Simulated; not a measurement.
# Ge2NH (singlet): SPW92, PBE, r2SCAN, PBE0, B3LYP, r2SCANh, wB97M-V over vertical spin and charge gaps and displaced geometries, cc-pVDZ, part 2 of 3

Gaussian basis; cc-pVDZ, all electrons in the functionals.

**13. r2SCAN, displaced geometry v2**

File in.yaml:

```yaml
crystal:
  periodic: [false, false, false]
  atoms:
    - {symbol: Ge, position_ang: [0.064605, -0.376343, 2.227250]}
    - {symbol: N, position_ang: [-0.100563, -0.236149, 0.568723]}
    - {symbol: Ge, position_ang: [-0.023657, -0.455140, -1.250256]}
    - {symbol: H, position_ang: [0.059615, 1.067632, -1.545717]}
basis:
  gaussian: {orbitals: cc-pVDZ}
magnetization: {spin_polarized: true, initial_magnetization: 0}
hamiltonian: {xc: {name: r2SCAN}}
```

On the command line:

```sh
$ dft run in.yaml --threads 1 --pin off --events-out ev --progress --plain --max-ram 2393MiB
```

The log of the run (excerpt; [...] marks lines left out):

```text
Functional definition: r2SCAN
  name "r2SCAN"
  cite "Furness, Kaplan, Ning, Perdew & Sun, J. Phys. Chem. Lett. 11, 8208 (2020) doi:10.1021/acs.jpclett.0c02405"
  cite "Furness, Kaplan, Ning, Perdew & Sun, J. Phys. Chem. Lett. 11, 9248 (2020) doi:10.1021/acs.jpclett.0c03077"
  parent r2scan
[...]
836 factors; integrals over basis functions are off by at most 1.1e-3 eV
[...]
mean field -114538.58136181 eV, -4209.2152280078 hartree, gradient 1.2e-5 eV, S^2 0.000000; 2 other end points of the search recorded, 0 dependent functions left out
reference -114538.58137250 eV, -4209.2152284005 hartree; 36, 36 occupied and 37, 37 virtual orbitals, 836 factors
Total energy: -114538.58137250 eV, -4209.2152284005 hartree
```

It took 25 s on 1 thread of Intel Xeon at 2.50GHz, shared host.

From the report: ⟨S²⟩ of the determinant 0.000 (pure singlet: 0.00).

From charge 0, singlet: +26.7 meV.

**14. PBE0, charge 0, singlet**

File in.yaml:

```yaml
crystal:
  periodic: [false, false, false]
  atoms:
    - {symbol: Ge, position_ang: [0.000037, -0.400092, 2.236409]}
    - {symbol: N, position_ang: [-0.000257, -0.268272, 0.566288]}
    - {symbol: Ge, position_ang: [0.000028, -0.454839, -1.244511]}
    - {symbol: H, position_ang: [0.000192, 1.123203, -1.558186]}
basis:
  gaussian: {orbitals: cc-pVDZ}
magnetization: {spin_polarized: true, initial_magnetization: 0}
hamiltonian: {xc: {name: PBE0}}
output: {forces: true, orbitals: {seedname: orbitals}}
```

Launched as before.

The log of the run (excerpt; [...] marks lines left out):

```text
Functional definition: PBE0
  name "PBE0"
  cite "Adamo & Barone, J. Chem. Phys. 110, 6158 (1999) doi:10.1063/1.478522"
  cite "Perdew, Burke & Ernzerhof, Phys. Rev. Lett. 77, 3865 (1996) doi:10.1103/PhysRevLett.77.3865"
  parent pbe
[...]
837 factors; integrals over basis functions are off by at most 9.6e-4 eV
[...]
Total energy: -114524.03537174 eV, -4208.6806727320 hartree
Atom 0 at     0.000037    -0.400092     2.236409 Å, force    -0.000027    -0.024464     0.336150 eV/Å
Atom 1 at    -0.000257    -0.268272     0.566288 Å, force     0.000058     0.044842    -0.049549 eV/Å
Atom 2 at     0.000028    -0.454839    -1.244511 Å, force    -0.000022    -0.070263    -0.268372 eV/Å
Atom 3 at     0.000192     1.123203    -1.558186 Å, force    -0.000009     0.049884    -0.018229 eV/Å
Dipole moment:     0.000078    -0.056803     0.320058 e Å
```

Wall time 16 s (1 thread of Intel Xeon at 2.50GHz, shared host).

From the report: ⟨S²⟩ of the determinant 0.000 (pure singlet: 0.00).

**15. PBE0, charge 0, triplet**

Changes to in.yaml since step 14:

```diff
@@ -9,4 +9,4 @@
   gaussian: {orbitals: cc-pVDZ}
-magnetization: {spin_polarized: true, initial_magnetization: 0}
+magnetization: {spin_polarized: true, initial_magnetization: 2}
 hamiltonian: {xc: {name: PBE0}}
-output: {forces: true, orbitals: {seedname: orbitals}}
+output: {orbitals: {seedname: orbitals}}
```

Same command.

The log of the run (excerpt; [...] marks lines left out):

```text
Functional definition: PBE0
  name "PBE0"
  cite "Adamo & Barone, J. Chem. Phys. 110, 6158 (1999) doi:10.1063/1.478522"
  cite "Perdew, Burke & Ernzerhof, Phys. Rev. Lett. 77, 3865 (1996) doi:10.1103/PhysRevLett.77.3865"
  parent pbe
[...]
837 factors; integrals over basis functions are off by at most 9.6e-4 eV
[...]
mean field -114522.49968724 eV, -4208.6242373676 hartree, gradient 6.0e-5 eV, S^2 2.023905; 0 other end points of the search recorded, 0 dependent functions left out
reference -114522.49971076 eV, -4208.6242382320 hartree; 37, 35 occupied and 36, 38 virtual orbitals, 837 factors
Total energy: -114522.49971076 eV, -4208.6242382320 hartree
```

It took 11 s on 1 thread of Intel Xeon at 2.50GHz, shared host.

From the report: ⟨S²⟩ of the determinant 2.024 (pure triplet: 2.00).

From charge 0, singlet: +1535.7 meV.

**16. PBE0, charge 1, doublet**

Changes to in.yaml since step 15:

```diff
@@ -9,4 +9,5 @@
   gaussian: {orbitals: cc-pVDZ}
-magnetization: {spin_polarized: true, initial_magnetization: 2}
+total_charge: 1
+magnetization: {spin_polarized: true, initial_magnetization: 1}
 hamiltonian: {xc: {name: PBE0}}
-output: {orbitals: {seedname: orbitals}}
+output: {forces: true, orbitals: {seedname: orbitals}}
```

The command is unchanged.

The log of the run:

```text
Functional definition: PBE0
  name "PBE0"
  cite "Adamo & Barone, J. Chem. Phys. 110, 6158 (1999) doi:10.1063/1.478522"
  cite "Perdew, Burke & Ernzerhof, Phys. Rev. Lett. 77, 3865 (1996) doi:10.1103/PhysRevLett.77.3865"
  parent pbe
  parameter a = 0.25
  parameter kappa = 0.804
  parameter beta = 0.06672455060314922
  exchange = (1 - a)*pbe_x(kappa = kappa, mu = beta*pi^2/3) + a*exact_x
  correlation = pbe_c(beta = beta)
837 factors; integrals over basis functions are off by at most 9.6e-4 eV
mean field evaluation 1: about -114491.0571 eV, gradient 7.3e1 eV
mean field evaluation 2: about -114379.7650 eV, gradient 1.2e2 eV
mean field evaluation 4: about -114515.2376 eV, gradient 1.1e1 eV
mean field evaluation 8: about -114516.0296 eV, gradient 8.6e-1 eV
mean field evaluation 16: about -114516.0401 eV, gradient 2.4e-3 eV
mean field -114516.04011318 eV, -4208.3868523994 hartree, gradient 6.3e-5 eV, S^2 0.758476; 0 other end points of the search recorded, 0 dependent functions left out
the calculation of the forces begins
reference -114516.04013761 eV, -4208.3868532975 hartree; 36, 35 occupied and 37, 38 virtual orbitals, 837 factors
Total energy: -114516.04013761 eV, -4208.3868532975 hartree
Atom 0 at     0.000037    -0.400092     2.236409 Å, force     0.000291    -0.155113     2.252693 eV/Å
Atom 1 at    -0.000257    -0.268272     0.566288 Å, force     0.000013    -0.414040    -3.754153 eV/Å
Atom 2 at     0.000028    -0.454839    -1.244511 Å, force    -0.000345     0.768036     1.913506 eV/Å
Atom 3 at     0.000192     1.123203    -1.558186 Å, force     0.000042    -0.198883    -0.412046 eV/Å
Dipole moment:     0.000123    -0.018470    -0.217676 e Å
```

Wall time 11 s (1 thread of Intel Xeon at 2.50GHz, shared host).

From the report: ⟨S²⟩ of the determinant 0.758 (pure doublet: 0.75).

From charge 0, singlet: +7995.2 meV.

**17. PBE0, displaced geometry v1**

File in.yaml:

```yaml
crystal:
  periodic: [false, false, false]
  atoms:
    - {symbol: Ge, position_ang: [0.002374, -0.401937, 2.258630]}
    - {symbol: N, position_ang: [0.001247, -0.286259, 0.577356]}
    - {symbol: Ge, position_ang: [0.049496, -0.413516, -1.276056]}
    - {symbol: H, position_ang: [-0.053117, 1.101712, -1.559929]}
basis:
  gaussian: {orbitals: cc-pVDZ}
magnetization: {spin_polarized: true, initial_magnetization: 0}
hamiltonian: {xc: {name: PBE0}}
output: {forces: true, orbitals: {seedname: orbitals}}
```

Launched as before.

The log of the run (excerpt; [...] marks lines left out):

```text
Functional definition: PBE0
  name "PBE0"
  cite "Adamo & Barone, J. Chem. Phys. 110, 6158 (1999) doi:10.1063/1.478522"
  cite "Perdew, Burke & Ernzerhof, Phys. Rev. Lett. 77, 3865 (1996) doi:10.1103/PhysRevLett.77.3865"
  parent pbe
[...]
836 factors; integrals over basis functions are off by at most 1.1e-3 eV
[...]
Total energy: -114523.99761144 eV, -4208.6792850666 hartree
Atom 0 at     0.002374    -0.401937     2.258630 Å, force    -0.001703    -0.015903    -0.162378 eV/Å
Atom 1 at     0.001247    -0.286259     0.577356 Å, force     0.010333     0.087717    -0.345817 eV/Å
Atom 2 at     0.049496    -0.413516    -1.276056 Å, force     0.060840    -1.051076     0.591177 eV/Å
Atom 3 at    -0.053117     1.101712    -1.559929 Å, force    -0.069470     0.979263    -0.082982 eV/Å
Dipole moment:     0.000961    -0.003957     0.278373 e Å
```

It took 15 s on 1 thread of Intel Xeon at 2.50GHz, shared host.

From the report: ⟨S²⟩ of the determinant 0.000 (pure singlet: 0.00).

From charge 0, singlet: +37.8 meV.

**18. PBE0, displaced geometry v2**

File in.yaml:

```yaml
crystal:
  periodic: [false, false, false]
  atoms:
    - {symbol: Ge, position_ang: [0.064605, -0.376343, 2.227250]}
    - {symbol: N, position_ang: [-0.100563, -0.236149, 0.568723]}
    - {symbol: Ge, position_ang: [-0.023657, -0.455140, -1.250256]}
    - {symbol: H, position_ang: [0.059615, 1.067632, -1.545717]}
basis:
  gaussian: {orbitals: cc-pVDZ}
magnetization: {spin_polarized: true, initial_magnetization: 0}
hamiltonian: {xc: {name: PBE0}}
output: {orbitals: {seedname: orbitals}}
```

The command is unchanged.

The log of the run (excerpt; [...] marks lines left out):

```text
Functional definition: PBE0
  name "PBE0"
  cite "Adamo & Barone, J. Chem. Phys. 110, 6158 (1999) doi:10.1063/1.478522"
  cite "Perdew, Burke & Ernzerhof, Phys. Rev. Lett. 77, 3865 (1996) doi:10.1103/PhysRevLett.77.3865"
  parent pbe
[...]
836 factors; integrals over basis functions are off by at most 1.1e-3 eV
[...]
mean field -114524.00657887 eV, -4208.6796146136 hartree, gradient 1.6e-5 eV, S^2 0.000000; 1 other end points of the search recorded, 0 dependent functions left out
reference -114524.00660132 eV, -4208.6796154386 hartree; 36, 36 occupied and 37, 37 virtual orbitals, 836 factors
Total energy: -114524.00660132 eV, -4208.6796154386 hartree
```

Wall time 15 s (1 thread of Intel Xeon at 2.50GHz, shared host).

From the report: ⟨S²⟩ of the determinant 0.000 (pure singlet: 0.00).

From charge 0, singlet: +28.8 meV.

**19. B3LYP, charge 0, singlet**

File in.yaml:

```yaml
crystal:
  periodic: [false, false, false]
  atoms:
    - {symbol: Ge, position_ang: [0.000037, -0.400092, 2.236409]}
    - {symbol: N, position_ang: [-0.000257, -0.268272, 0.566288]}
    - {symbol: Ge, position_ang: [0.000028, -0.454839, -1.244511]}
    - {symbol: H, position_ang: [0.000192, 1.123203, -1.558186]}
basis:
  gaussian: {orbitals: cc-pVDZ}
magnetization: {spin_polarized: true, initial_magnetization: 0}
hamiltonian: {xc: {name: B3LYP}}
```

Launched as before.

The log of the run (excerpt; [...] marks lines left out):

```text
Functional definition: B3LYP
  name "B3LYP"
  cite "Stephens, Devlin, Chabalowski & Frisch, J. Phys. Chem. 98, 11623 (1994) doi:10.1021/j100096a001"
  cite "Becke, Phys. Rev. A 38, 3098 (1988) doi:10.1103/PhysRevA.38.3098"
  cite "Lee, Yang & Parr, Phys. Rev. B 37, 785 (1988) doi:10.1103/PhysRevB.37.785"
  cite "Vosko, Wilk & Nusair, Can. J. Phys. 58, 1200 (1980) doi:10.1139/p80-159"
[...]
837 factors; integrals over basis functions are off by at most 9.6e-4 eV
[...]
mean field -114542.73333646 eV, -4209.3678102617 hartree, gradient 7.7e-5 eV, S^2 0.000000; 1 other end points of the search recorded, 0 dependent functions left out
reference -114542.73354586 eV, -4209.3678179569 hartree; 36, 36 occupied and 37, 37 virtual orbitals, 837 factors
Total energy: -114542.73354586 eV, -4209.3678179569 hartree
```

Run time: 12 s. Hardware: 1 thread of Intel Xeon at 2.50GHz, shared host.

From the report: ⟨S²⟩ of the determinant 0.000 (pure singlet: 0.00).

**20. B3LYP, charge 0, triplet**

Changes to in.yaml since step 19:

```diff
@@ -9,3 +9,3 @@
   gaussian: {orbitals: cc-pVDZ}
-magnetization: {spin_polarized: true, initial_magnetization: 0}
+magnetization: {spin_polarized: true, initial_magnetization: 2}
 hamiltonian: {xc: {name: B3LYP}}
```

The command is unchanged.

The log of the run (excerpt; [...] marks lines left out):

```text
Functional definition: B3LYP
  name "B3LYP"
  cite "Stephens, Devlin, Chabalowski & Frisch, J. Phys. Chem. 98, 11623 (1994) doi:10.1021/j100096a001"
  cite "Becke, Phys. Rev. A 38, 3098 (1988) doi:10.1103/PhysRevA.38.3098"
  cite "Lee, Yang & Parr, Phys. Rev. B 37, 785 (1988) doi:10.1103/PhysRevB.37.785"
  cite "Vosko, Wilk & Nusair, Can. J. Phys. 58, 1200 (1980) doi:10.1139/p80-159"
[...]
837 factors; integrals over basis functions are off by at most 9.6e-4 eV
[...]
mean field -114541.07445204 eV, -4209.3068473839 hartree, gradient 5.2e-5 eV, S^2 2.015059; 0 other end points of the search recorded, 0 dependent functions left out
reference -114541.07466238 eV, -4209.3068551134 hartree; 37, 35 occupied and 36, 38 virtual orbitals, 837 factors
Total energy: -114541.07466238 eV, -4209.3068551134 hartree
```

It took 10 s on 1 thread of Intel Xeon at 2.50GHz, shared host.

From the report: ⟨S²⟩ of the determinant 2.015 (pure triplet: 2.00).

From charge 0, singlet: +1658.9 meV.

**21. B3LYP, charge 1, doublet**

Changes to in.yaml since step 20:

```diff
@@ -9,3 +9,4 @@
   gaussian: {orbitals: cc-pVDZ}
-magnetization: {spin_polarized: true, initial_magnetization: 2}
+total_charge: 1
+magnetization: {spin_polarized: true, initial_magnetization: 1}
 hamiltonian: {xc: {name: B3LYP}}
```

Same command.

The log of the run (excerpt; [...] marks lines left out):

```text
Functional definition: B3LYP
  name "B3LYP"
  cite "Stephens, Devlin, Chabalowski & Frisch, J. Phys. Chem. 98, 11623 (1994) doi:10.1021/j100096a001"
  cite "Becke, Phys. Rev. A 38, 3098 (1988) doi:10.1103/PhysRevA.38.3098"
  cite "Lee, Yang & Parr, Phys. Rev. B 37, 785 (1988) doi:10.1103/PhysRevB.37.785"
  cite "Vosko, Wilk & Nusair, Can. J. Phys. 58, 1200 (1980) doi:10.1139/p80-159"
[...]
837 factors; integrals over basis functions are off by at most 9.6e-4 eV
[...]
mean field -114534.69564009 eV, -4209.0724303684 hartree, gradient 7.8e-5 eV, S^2 0.757327; 0 other end points of the search recorded, 0 dependent functions left out
reference -114534.69585689 eV, -4209.0724383354 hartree; 36, 35 occupied and 37, 38 virtual orbitals, 837 factors
Total energy: -114534.69585689 eV, -4209.0724383354 hartree
```

Wall time 9 s (1 thread of Intel Xeon at 2.50GHz, shared host).

From the report: ⟨S²⟩ of the determinant 0.757 (pure doublet: 0.75).

From charge 0, singlet: +8037.7 meV.

**22. B3LYP, displaced geometry v1**

File in.yaml:

```yaml
crystal:
  periodic: [false, false, false]
  atoms:
    - {symbol: Ge, position_ang: [0.002374, -0.401937, 2.258630]}
    - {symbol: N, position_ang: [0.001247, -0.286259, 0.577356]}
    - {symbol: Ge, position_ang: [0.049496, -0.413516, -1.276056]}
    - {symbol: H, position_ang: [-0.053117, 1.101712, -1.559929]}
basis:
  gaussian: {orbitals: cc-pVDZ}
magnetization: {spin_polarized: true, initial_magnetization: 0}
hamiltonian: {xc: {name: B3LYP}}
```

Same command.

The log of the run (excerpt; [...] marks lines left out):

```text
Functional definition: B3LYP
  name "B3LYP"
  cite "Stephens, Devlin, Chabalowski & Frisch, J. Phys. Chem. 98, 11623 (1994) doi:10.1021/j100096a001"
  cite "Becke, Phys. Rev. A 38, 3098 (1988) doi:10.1103/PhysRevA.38.3098"
  cite "Lee, Yang & Parr, Phys. Rev. B 37, 785 (1988) doi:10.1103/PhysRevB.37.785"
  cite "Vosko, Wilk & Nusair, Can. J. Phys. 58, 1200 (1980) doi:10.1139/p80-159"
[...]
836 factors; integrals over basis functions are off by at most 1.1e-3 eV
[...]
mean field -114542.70594904 eV, -4209.3668037925 hartree, gradient 1.2e-5 eV, S^2 0.000000; 1 other end points of the search recorded, 0 dependent functions left out
reference -114542.70615793 eV, -4209.3668114693 hartree; 36, 36 occupied and 37, 37 virtual orbitals, 836 factors
Total energy: -114542.70615793 eV, -4209.3668114693 hartree
```

It took 11 s on 1 thread of Intel Xeon at 2.50GHz, shared host.

From the report: ⟨S²⟩ of the determinant 0.000 (pure singlet: 0.00).

From charge 0, singlet: +27.4 meV.

**23. B3LYP, displaced geometry v2**

File in.yaml:

```yaml
crystal:
  periodic: [false, false, false]
  atoms:
    - {symbol: Ge, position_ang: [0.064605, -0.376343, 2.227250]}
    - {symbol: N, position_ang: [-0.100563, -0.236149, 0.568723]}
    - {symbol: Ge, position_ang: [-0.023657, -0.455140, -1.250256]}
    - {symbol: H, position_ang: [0.059615, 1.067632, -1.545717]}
basis:
  gaussian: {orbitals: cc-pVDZ}
magnetization: {spin_polarized: true, initial_magnetization: 0}
hamiltonian: {xc: {name: B3LYP}}
```

The command is unchanged.

The log of the run (excerpt; [...] marks lines left out):

```text
Functional definition: B3LYP
  name "B3LYP"
  cite "Stephens, Devlin, Chabalowski & Frisch, J. Phys. Chem. 98, 11623 (1994) doi:10.1021/j100096a001"
  cite "Becke, Phys. Rev. A 38, 3098 (1988) doi:10.1103/PhysRevA.38.3098"
  cite "Lee, Yang & Parr, Phys. Rev. B 37, 785 (1988) doi:10.1103/PhysRevB.37.785"
  cite "Vosko, Wilk & Nusair, Can. J. Phys. 58, 1200 (1980) doi:10.1139/p80-159"
[...]
836 factors; integrals over basis functions are off by at most 1.1e-3 eV
[...]
mean field -114542.70034333 eV, -4209.3665977864 hartree, gradient 3.1e-5 eV, S^2 0.000000; 1 other end points of the search recorded, 0 dependent functions left out
reference -114542.70055172 eV, -4209.3666054449 hartree; 36, 36 occupied and 37, 37 virtual orbitals, 836 factors
Total energy: -114542.70055172 eV, -4209.3666054449 hartree
```

Wall time 16 s (1 thread of Intel Xeon at 2.50GHz, shared host).

From the report: ⟨S²⟩ of the determinant 0.000 (pure singlet: 0.00).

From charge 0, singlet: +33.0 meV.

[end of part 2 of 3]
